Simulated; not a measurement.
# SiGeH₂ (singlet): one geometry, many settings at distance Si1–H3 = 1.676 Å

Aim: run SiGeH₂ (singlet) at one geometry under a spread of methods and options, and see what each costs and gives.

Program: an electronic-structure code, Gaussian basis. Level of theory: the settings change from run to run. These are calculated values, not measurements.

19 further runs of the same task are left out: 2 for a mislabelled method, 11 that didn't finish, 6 set aside as unsound or not needed.

## (1) The geometry

The geometry derives from a PBE0/def2-TZVP stationary point (not a proven minimum). One bond is set to the value named and the two fragments are kept rigid. No spin-orbit coupling is included. The filled d shell of Ge may be among the frozen orbitals whatever the setting's name suggests; the logs give the count.

4 atoms, charge 0, spin multiplicity 1.

Atoms are counted from 1 here; the program's logs count them from 0.

Bond lengths: Si1–Ge2 2.167 Å, Si1–H3 1.676 Å, Si1–H4 1.620 Å, Ge2–H4 1.851 Å. Angles: Ge2–Si1–H3 163.0°, Ge2–Si1–H4 56.3°, H3–Si1–H4 106.7°, Si1–Ge2–H4 46.8°, Si1–H4–Ge2 76.9°.

## (2) CISD/cc-pVDZ

File in.yaml:

```yaml
crystal:
  periodic: [false, false, false]
  atoms:
    - {symbol: Si, position_ang: [0.000000, 0.075033, 1.523189]}
    - {symbol: Ge, position_ang: [0.000000, -0.005986, -0.641917]}
    - {symbol: H, position_ang: [0.000000, -0.353713, 3.143421]}
    - {symbol: H, position_ang: [0.000000, -1.305675, 0.675595]}
basis:
  gaussian: {orbitals: cc-pVDZ, fitting: {mean_field: def2-universal-jkfit}}
correlation: {active_space: {ras: {orbitals: [5, 0, 31], electrons: 10, max_holes: 2, max_particles: 2}, fixed_orbitals: true}}
accuracy: high
output: {forces: true}
```

On the command line:

```bash
> dft run in.yaml --threads 1 --pin off --events-out ev --progress --plain --max-ram 2393MiB
```

Standard output:

```text
Functional definition: HF
  name "HF"
  cite "Fock, Z. Phys. 61, 126 (1930) doi:10.1007/BF01340294"
  parent pbe
  exchange = exact_x
  correlation = 0
430 factors; integrals over basis functions are off by at most 4.1e-1 eV
mean field evaluation 1: about -64363.2967 eV, gradient 8.3e0 eV
mean field evaluation 2: about -64363.7332 eV, gradient 3.3e0 eV
mean field evaluation 4: about -64363.8103 eV, gradient 2.8e-1 eV
mean field evaluation 8: about -64363.8118 eV, gradient 2.3e-8 eV
mean field -64363.81176231 eV, -2365.3264549065 hartree, gradient 2.3e-8 eV, S^2 0.000000; 0 other end points of the search recorded, 0 dependent functions left out
reference -64363.81176231 eV, -2365.3264549065 hartree; 24, 24 occupied and 31, 31 virtual orbitals, 430 factors
state -64369.18008162 eV, -2365.5237370023 hartree
the calculation of the forces begins
Total energy: -64369.18008162 eV, -2365.5237370023 hartree
Atom 0 at     0.000000     0.075033     1.523189 Å, force     0.000000    -0.509525     2.774368 eV/Å
Atom 1 at     0.000000    -0.005986    -0.641917 Å, force    -0.000000     0.014041    -0.625367 eV/Å
Atom 2 at     0.000000    -0.353713     3.143421 Å, force     0.000000     0.571211    -2.162407 eV/Å
Atom 3 at     0.000000    -1.305675     0.675595 Å, force     0.000000    -0.075727     0.013406 eV/Å
Dipole moment:    -0.000000     0.038566     0.034388 e Å
```

Run time: 1.4 s. Hardware: 1 thread of Arm Neoverse V1, shared host.

From the report: 17,756 determinants.

## (3) CCSD(T) on RHF/def2-mTZVP

File in.yaml:

```yaml
crystal:
  periodic: [false, false, false]
  atoms:
    - {symbol: Si, position_ang: [0.000000, 0.075033, 1.523189]}
    - {symbol: Ge, position_ang: [0.000000, -0.005986, -0.641917]}
    - {symbol: H, position_ang: [0.000000, -0.353713, 3.143421]}
    - {symbol: H, position_ang: [0.000000, -1.305675, 0.675595]}
basis:
  gaussian: {orbitals: def2-mTZVP}
magnetization: {spin_polarized: false}
correlation: {method: ccsd_t, electrons: outside_noble_gas}
```

Launched as before.

Standard output (excerpt; [...] marks lines left out):

```text
Functional definition: HF
  name "HF"
  cite "Fock, Z. Phys. 61, 126 (1930) doi:10.1007/BF01340294"
  parent pbe
[...]
593 factors; integrals over basis functions are off by at most 7.7e-4 eV
[...]
mean field -64364.40405686 eV, -2365.3482213295 hartree, gradient 1.6e-6 eV, S^2 0.000000; 0 other end points of the search recorded, 0 dependent functions left out; unrestricted orbitals would lower it
19 core orbitals not correlated: weight in the atoms' cores, before any rotation towards them, 1.000 or more for the frozen orbitals, at most 0.000 for the correlated occupied ones
reference -64364.40405686 eV, -2365.3482213295 hartree; 5, 5 occupied and 40, 40 virtual orbitals, 593 factors
second order -4.61899182 eV of doubles, -0.00000000 eV of singles
cycle   1  -5.09475304 eV  change   -4.8e-1 eV  update   9.2e-2
[...]
cycle  10  -5.44987391 eV  change    4.4e-6 eV  update   7.4e-6
perturbative correction -0.30043321 eV, -0.0110407168 hartree
Total energy: -64370.15436398 eV, -2365.5595412184 hartree
```

Run time: 1.3 s. Hardware: 1 thread of Arm Neoverse V1, shared host.

From the report: correlation -5.7503 eV; T1 0.022; largest double amplitude 0.15.

## (4) CCSD(T) on RHF/STO-3G

Changes to in.yaml since step 3:

```diff
@@ -8,4 +8,5 @@
 basis:
-  gaussian: {orbitals: def2-mTZVP}
+  gaussian: {orbitals: STO-3G}
 magnetization: {spin_polarized: false}
 correlation: {method: ccsd_t, electrons: outside_noble_gas}
+scf: {lower_state_search: off}
```

Same command.

Standard output (excerpt; [...] marks lines left out):

```text
Functional definition: HF
  name "HF"
  cite "Fock, Z. Phys. 61, 126 (1930) doi:10.1007/BF01340294"
  parent pbe
[...]
295 factors; integrals over basis functions are off by at most 3.2e-5 eV
[...]
mean field -63628.66752321 eV, -2338.3104024181 hartree, gradient 5.2e-6 eV, S^2 0.000000; 0 other end points of the search recorded, 0 dependent functions left out
19 core orbitals not correlated, not the lowest: weight in the atoms' cores, before any rotation towards them, 0.982 or more for the frozen orbitals, at most 0.021 for the correlated occupied ones
reference -63628.66752321 eV, -2338.3104024181 hartree; 5, 5 occupied and 5, 5 virtual orbitals, 295 factors
second order -3.05052341 eV of doubles, -0.00000000 eV of singles
cycle   1  -3.42336619 eV  change   -3.7e-1 eV  update   9.3e-2
[...]
cycle   9  -3.80490972 eV  change    8.8e-6 eV  update   1.1e-5
perturbative correction -0.10243947 eV, -0.0037645811 hartree
Total energy: -63632.57487240 eV, -2338.4539948524 hartree
Checks for a lower state left out: stability, starts, cluster_reference, orbital_swaps, neighbouring_geometries, increment
```

Run time: 0.21 s. Hardware: 1 thread of Arm Neoverse V1, shared host.

From the report: correlation -3.9073 eV; T1 0.019; largest double amplitude 0.25.

## (5) BCCD/cc-pVDZ

Changes to in.yaml since step 4:

```diff
@@ -8,5 +8,5 @@
 basis:
-  gaussian: {orbitals: STO-3G}
-magnetization: {spin_polarized: false}
-correlation: {method: ccsd_t, electrons: outside_noble_gas}
-scf: {lower_state_search: off}
+  gaussian: {orbitals: cc-pVDZ}
+magnetization: {spin_polarized: true, initial_magnetization: 0}
+hamiltonian: {xc: {name: B3LYP}}
+correlation: {method: bccd, electrons: outside_noble_gas}
```

Launched as before.

Standard output (excerpt; [...] marks lines left out):

```text
Functional definition: B3LYP
  name "B3LYP"
  cite "Stephens, Devlin, Chabalowski & Frisch, J. Phys. Chem. 98, 11623 (1994) doi:10.1021/j100096a001"
  cite "Becke, Phys. Rev. A 38, 3098 (1988) doi:10.1103/PhysRevA.38.3098"
  cite "Lee, Yang & Parr, Phys. Rev. B 37, 785 (1988) doi:10.1103/PhysRevB.37.785"
  cite "Vosko, Wilk & Nusair, Can. J. Phys. 58, 1200 (1980) doi:10.1139/p80-159"
[...]
600 factors; integrals over basis functions are off by at most 1.3e-3 eV
[...]
mean field -64427.00511957 eV, -2367.6487679517 hartree, gradient 5.4e-6 eV, S^2 0.000000; 2 other end points of the search recorded, 0 dependent functions left out
19 core orbitals not correlated: weight in the atoms' cores, before any rotation towards them, 0.999 or more for the frozen orbitals, at most 0.000 for the correlated occupied ones
reference -64363.28324927 eV, -2365.3070324103 hartree; 5, 5 occupied and 31, 31 virtual orbitals, 600 factors
second order -5.45959259 eV of doubles, -0.22826514 eV of singles
cycle   1  -5.93731955 eV  change   -2.6e-1 eV  update   8.6e-2
[...]
cycle  11  -6.23181832 eV  change   -7.2e-7 eV  update   5.7e-6
Total energy: -64369.51506759 eV, -2365.5360475094 hartree
```

Run time: 4.2 s. Hardware: 1 thread of Arm Neoverse V1, shared host.

From the report: ⟨S²⟩ of the determinant 0.000 (pure singlet: 0.00); correlation -6.2318 eV; largest double amplitude 0.14.

## (6) HF/cc-pVDZ

Changes to in.yaml since step 5:

```diff
@@ -9,4 +9,4 @@
   gaussian: {orbitals: cc-pVDZ}
-magnetization: {spin_polarized: true, initial_magnetization: 0}
-hamiltonian: {xc: {name: B3LYP}}
-correlation: {method: bccd, electrons: outside_noble_gas}
+magnetization: {spin_polarized: false}
+hamiltonian: {xc: hf}
+output: {orbitals: {seedname: orbitals}}
```

Same command.

Standard output:

```text
Functional definition: HF
  name "HF"
  cite "Fock, Z. Phys. 61, 126 (1930) doi:10.1007/BF01340294"
  parent pbe
  exchange = exact_x
  correlation = 0
600 factors; integrals over basis functions are off by at most 1.3e-3 eV
mean field evaluation 1: about -64363.2916 eV, gradient 8.3e0 eV
mean field evaluation 2: about -64363.2976 eV, gradient 8.3e0 eV
mean field evaluation 4: about -64363.7939 eV, gradient 1.7e0 eV
mean field evaluation 8: about -64363.8129 eV, gradient 1.1e-3 eV
mean field -64363.81294165 eV, -2365.3264982461 hartree, gradient 1.3e-5 eV, S^2 0.000000; 0 other end points of the search recorded, 0 dependent functions left out
reference -64363.81294165 eV, -2365.3264982461 hartree; 24, 24 occupied and 31, 31 virtual orbitals, 600 factors
Total energy: -64363.81294165 eV, -2365.3264982461 hartree
```

Run time: 0.72 s. Hardware: 1 thread of Arm Neoverse V1, shared host.

## (7) BCCD on UHF/6-31G*

Changes to in.yaml since step 6:

```diff
@@ -8,5 +8,6 @@
 basis:
-  gaussian: {orbitals: cc-pVDZ}
-magnetization: {spin_polarized: false}
-hamiltonian: {xc: hf}
-output: {orbitals: {seedname: orbitals}}
+  gaussian: {orbitals: "6-31G*"}
+magnetization: {spin_polarized: true, initial_magnetization: 0}
+correlation: {method: bccd, electrons: outside_noble_gas}
+scf: {omitted_lower_state_checks: [cluster_reference]}
+output: {forces: true}
```

The command is unchanged.

Standard output (excerpt; [...] marks lines left out):

```text
Functional definition: HF
  name "HF"
  cite "Fock, Z. Phys. 61, 126 (1930) doi:10.1007/BF01340294"
  parent pbe
[...]
539 factors; integrals over basis functions are off by at most 9.1e-4 eV
[...]
mean field -64356.34196903 eV, -2365.0519450665 hartree, gradient 2.3e-6 eV, S^2 0.458377; 5 other end points of the search recorded, 0 dependent functions left out
19 core orbitals not correlated: weight in the atoms' cores, before any rotation towards them, 1.000 or more for the frozen orbitals, at most 0.000 for the correlated occupied ones
reference -64356.34196903 eV, -2365.0519450665 hartree; 5, 5 occupied and 34, 34 virtual orbitals, 539 factors
second order -4.06362451 eV of doubles, -0.00000000 eV of singles
cycle   1  -4.71637196 eV  change   -6.5e-1 eV  update   1.1e-1
[...]
cycle  19  -5.28694435 eV  change   -3.2e-7 eV  update   3.2e-7
[...]
Total energy: -64361.62891338 eV, -2365.2462366876 hartree
Atom 0 at     0.000000     0.075033     1.523189 Å, force    -0.000000    -0.408453     2.584807 eV/Å
Atom 1 at     0.000000    -0.005986    -0.641917 Å, force     0.000000     0.117900    -0.722506 eV/Å
Atom 2 at     0.000000    -0.353713     3.143421 Å, force     0.000000     0.494402    -2.007714 eV/Å
Atom 3 at     0.000000    -1.305675     0.675595 Å, force     0.000000    -0.203849     0.145414 eV/Å
Dipole moment:    -0.000000     0.010805     0.084483 e Å
Checks for a lower state left out: cluster_reference
```

Wall time 7 s (1 thread of Arm Neoverse V1, shared host).

From the report: ⟨S²⟩ of the determinant 0.458 (pure singlet: 0.00); correlation -5.2869 eV; largest double amplitude 0.15.

## (8) CASSCF(6,6)/cc-pVDZ

File in.yaml:

```yaml
crystal:
  periodic: [false, false, false]
  atoms:
    - {symbol: Si, position_ang: [0.000000, 0.075033, 1.523189]}
    - {symbol: Ge, position_ang: [0.000000, -0.005986, -0.641917]}
    - {symbol: H, position_ang: [0.000000, -0.353713, 3.143421]}
    - {symbol: H, position_ang: [0.000000, -1.305675, 0.675595]}
basis:
  gaussian: {orbitals: cc-pVDZ}
correlation: {active_space: {window: {electrons: 6, orbitals: 6}}}
accuracy: high
output: {forces: true}
```

The command is unchanged.

Standard output (excerpt; [...] marks lines left out):

```text
Functional definition: HF
  name "HF"
  cite "Fock, Z. Phys. 61, 126 (1930) doi:10.1007/BF01340294"
  parent pbe
[...]
1145 factors; integrals over basis functions are off by at most 4.6e-9 eV
[...]
mean field -64363.81302730 eV, -2365.3265013938 hartree, gradient 1.7e-8 eV, S^2 0.000000; 0 other end points of the search recorded, 0 dependent functions left out
reference -64363.81302730 eV, -2365.3265013938 hartree; 24, 24 occupied and 31, 31 virtual orbitals, 1145 factors
state -64365.52492304 eV, -2365.3894124018 hartree
[...]
Total energy: -64365.52492304 eV, -2365.3894124018 hartree
Atom 0 at     0.000000     0.075033     1.523189 Å, force    -0.000000    -0.419870     2.736914 eV/Å
Atom 1 at     0.000000    -0.005986    -0.641917 Å, force     0.000000     0.047357    -1.123968 eV/Å
Atom 2 at     0.000000    -0.353713     3.143421 Å, force     0.000000     0.441828    -1.729049 eV/Å
Atom 3 at     0.000000    -1.305675     0.675595 Å, force    -0.000000    -0.069314     0.116103 eV/Å
Dipole moment:     0.000000     0.046933     0.101138 e Å
```

Wall time 13 s (1 thread of Arm Neoverse V1, shared host).

From the report: 400 determinants; active occupations 1.97, 1.93, 1.90, 0.10, 0.08, 0.02.

## (9) BCCD(T)/cc-pVDZ

Changes to in.yaml since step 8:

```diff
@@ -9,4 +9,4 @@
   gaussian: {orbitals: cc-pVDZ}
-correlation: {active_space: {window: {electrons: 6, orbitals: 6}}}
-accuracy: high
-output: {forces: true}
+magnetization: {spin_polarized: true, initial_magnetization: 0}
+hamiltonian: {xc: {name: PBE0}}
+correlation: {method: bccd_t, electrons: valence}
```

Same command.

Standard output (excerpt; [...] marks lines left out):

```text
Functional definition: PBE0
  name "PBE0"
  cite "Adamo & Barone, J. Chem. Phys. 110, 6158 (1999) doi:10.1063/1.478522"
  cite "Perdew, Burke & Ernzerhof, Phys. Rev. Lett. 77, 3865 (1996) doi:10.1103/PhysRevLett.77.3865"
  parent pbe
[...]
600 factors; integrals over basis functions are off by at most 1.3e-3 eV
[...]
mean field -64414.67699258 eV, -2367.1957176411 hartree, gradient 5.9e-6 eV, S^2 0.000000; 4 other end points of the search recorded, 0 dependent functions left out
14 core orbitals not correlated: weight in the atoms' cores, before any rotation towards them, 1.000 or more for the frozen orbitals, at most 0.000 for the correlated occupied ones
reference -64363.38733017 eV, -2365.3108573128 hartree; 10, 10 occupied and 31, 31 virtual orbitals, 600 factors
second order -6.02229577 eV of doubles, -0.30068718 eV of singles
cycle   1  -6.45891337 eV  change   -1.4e-1 eV  update   8.9e-2
[...]
cycle   9  -6.77642939 eV  change   -1.0e-5 eV  update   1.6e-5
perturbative correction -0.36862463 eV, -0.0135467052 hartree
Total energy: -64370.53238418 eV, -2365.5734332048 hartree
```

It took 7 s on 1 thread of Arm Neoverse V1, shared host.

From the report: ⟨S²⟩ of the determinant 0.000 (pure singlet: 0.00); correlation -7.1451 eV; largest double amplitude 0.14.

## (10) CCSDT(Q)/B/6-31G*

Changes to in.yaml since step 9:

```diff
@@ -8,5 +8,5 @@
 basis:
-  gaussian: {orbitals: cc-pVDZ}
-magnetization: {spin_polarized: true, initial_magnetization: 0}
-hamiltonian: {xc: {name: PBE0}}
-correlation: {method: bccd_t, electrons: valence}
+  gaussian: {orbitals: "6-31G*"}
+magnetization: {spin_polarized: false}
+hamiltonian: {xc: {name: B3LYP}}
+correlation: {method: ccsdt_q_b, electrons: outside_noble_gas, diis_vectors: 12}
```

The command is unchanged.

Standard output (excerpt; [...] marks lines left out):

```text
Functional definition: B3LYP
  name "B3LYP"
  cite "Stephens, Devlin, Chabalowski & Frisch, J. Phys. Chem. 98, 11623 (1994) doi:10.1021/j100096a001"
  cite "Becke, Phys. Rev. A 38, 3098 (1988) doi:10.1103/PhysRevA.38.3098"
  cite "Lee, Yang & Parr, Phys. Rev. B 37, 785 (1988) doi:10.1103/PhysRevB.37.785"
  cite "Vosko, Wilk & Nusair, Can. J. Phys. 58, 1200 (1980) doi:10.1139/p80-159"
[...]
961 factors; integrals over basis functions are off by at most 1.7e-7 eV
[...]
mean field -64419.74255325 eV, -2367.3818735621 hartree, gradient 1.9e-6 eV, S^2 0.000000; 0 other end points of the search recorded, 0 dependent functions left out
19 core orbitals not correlated: weight in the atoms' cores, before any rotation towards them, 0.999 or more for the frozen orbitals, at most 0.000 for the correlated occupied ones
reference -64355.61842248 eV, -2365.0253552214 hartree; 5, 5 occupied and 34, 34 virtual orbitals, 961 factors
second order -4.92981484 eV of doubles, -0.23874294 eV of singles
cycle   1  -5.39472222 eV  change   -2.3e-1 eV  update   1.1e-1
[...]
cycle  15  -6.05852676 eV  change   -1.8e-7 eV  update   6.6e-7
perturbative correction -0.02991611 eV, -0.0010993967 hartree
Total energy: -64361.70686535 eV, -2365.2491013699 hartree
```

It took 9 s on 1 thread of Arm Neoverse V1, shared host.

From the report: correlation -6.0884 eV; T1 0.014; largest double amplitude 0.16. The orbitals are Kohn-Sham ones, so correlation energy and T1 don't compare with those on Hartree-Fock orbitals.

## (11) The runs in one table

```csv
level,correlated,functions,energy (eV),time
CISD/cc-pVDZ,outside noble gas,55,-64369.1801,1.4 s
CCSD(T) on RHF/def2-mTZVP,outside noble gas,64,-64370.1544,1.3 s
CCSD(T) on RHF/STO-3G,outside noble gas,29,-63632.5749,0.21 s
BCCD/cc-pVDZ (on B3LYP orbitals),outside noble gas,55,-64369.5151,4.2 s
HF/cc-pVDZ,,55,-64363.8129,0.72 s
BCCD on UHF/6-31G*,outside noble gas,58,-64361.6289,7 s
"CASSCF(6,6)/cc-pVDZ",,55,-64365.5249,13 s
BCCD(T)/cc-pVDZ (on PBE0 orbitals),valence,55,-64370.5324,7 s
CCSDT(Q)/B/6-31G* (on B3LYP orbitals),outside noble gas,58,-64361.7069,9 s
```

## (12) What came out

| quantity | value |
| --- | --- |
| runs | 9 |
| quickest | CCSD(T) on RHF/STO-3G, 0.21 s |
| slowest | CASSCF(6,6)/cc-pVDZ, 13 s |

In words: Total energies in different bases, with other cores or another treatment of relativity can't be set against each other. CASSCF(6,6)/cc-pVDZ took 60 times as long as CCSD(T) on RHF/STO-3G; the jobs differ in more than the method.
